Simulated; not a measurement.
# The first electron to leave Hf

Aim: remove one electron from each of the outer sub-shells of Hf ([Xe] 4f14 5d3 6s1) in turn, let the ion relax, and find the cheapest removal. The parent's configuration is the lowest that an earlier search found at this level.

Method: non-relativistic Kohn-Sham, PBE, spin-polarised, spherical densities, point nucleus; open shells are filled with parallel spins first. Code: a radial shooting solver on a logarithmic mesh, Libxc functionals.

5 further runs of the same task are left out: 5 set aside as unsound or not needed.

### Step 1. What is computed

* element: hafnium (Z = 72)
* charge: 0
* electrons: 72
* configuration: [Xe] 4f14 5d3 6s1

Outer shells as boxes (Hund's rule):

Hf
```
[Xe] core
4f [↑↓][↑↓][↑↓][↑↓][↑↓][↑↓][↑↓]
5d [↑ ][↑ ][↑ ][  ][  ]
6s [↑ ]
```

### Step 2. The parent, Hf

The run's settings:

```text
Z 72
configuration [Xe] 4f14 5d3 6s1
relativity non-relativistic
functional pbe,pbe
spin polarised
nucleus point
```

### Step 3. Remove 5d: [Xe] 4f14 5d2 6s1

The run's settings:

```text
Z 72
configuration [Xe] 4f14 5d2 6s1
relativity non-relativistic
functional pbe,pbe
spin polarised
nucleus point
```

### Step 4. Remove 6s: [Xe] 4f14 5d3

The run's settings:

```text
Z 72
configuration [Xe] 4f14 5d3
relativity non-relativistic
functional pbe,pbe
spin polarised
nucleus point
```

### Step 5. Remove 4f: [Xe] 4f13 5d3 6s1

The run's settings:

```text
Z 72
configuration [Xe] 4f13 5d3 6s1
relativity non-relativistic
functional pbe,pbe
spin polarised
nucleus point
```

### Step 6. Remove 5p: [Kr] 4d10 4f14 5s2 5p5 5d3 6s1

The run's settings:

```text
Z 72
configuration [Kr] 4d10 4f14 5s2 5p5 5d3 6s1
relativity non-relativistic
functional pbe,pbe
spin polarised
nucleus point
```

### Step 7. Ion rearranged (move 6s to 6p after a removal): [Xe] 4f14 5d2 6p1

The run's settings:

```text
Z 72
configuration [Xe] 4f14 5d2 6p1
relativity non-relativistic
functional pbe,pbe
spin polarised
nucleus point
```

**Question.** What will these runs give? Wanted: for each run, case; final configuration; Δ-SCF; −ε of the level emptied.

As calculated:

| case | final configuration | Δ-SCF (eV) | −ε of the level emptied (eV) |
| --- | --- | --- | --- |
| remove 5d | [Xe] 4f14 5d2 6s1 | 6.651 | 2.965 |
| remove 6s | [Xe] 4f14 5d3 | 6.714 | 4.231 |
| ion rearranged (move 6s to 6p after a removal) | [Xe] 4f14 5d2 6p1 | 10.412 | - |
| remove 4f | [Xe] 4f13 5d3 6s1 | 28.995 | 20.785 |
| remove 5p | [Kr] 4d10 4f14 5s2 5p5 5d3 6s1 | 35.292 | 30.640 |

**Reading.** Removal from 5d costs least (6.651 eV), ahead of 6s (6.714 eV). 5d is also the highest occupied level of the parent. NIST lists 6.825 eV (measured); its ground configuration differs from the one found lowest here for the parent and the ion. Relativity is left out here, which matters for elements this heavy. Open shells are spherical and high-spin; term and fine-structure splittings are not resolved.

**Sources of the measured values.**

From NIST: ionisation energy of Hf 6.82507 eV.

Time and hardware: 6 timed runs behind this needed 0.18 to 0.21 s of wall time each (median 0.2 s), on one thread (processor not recorded).
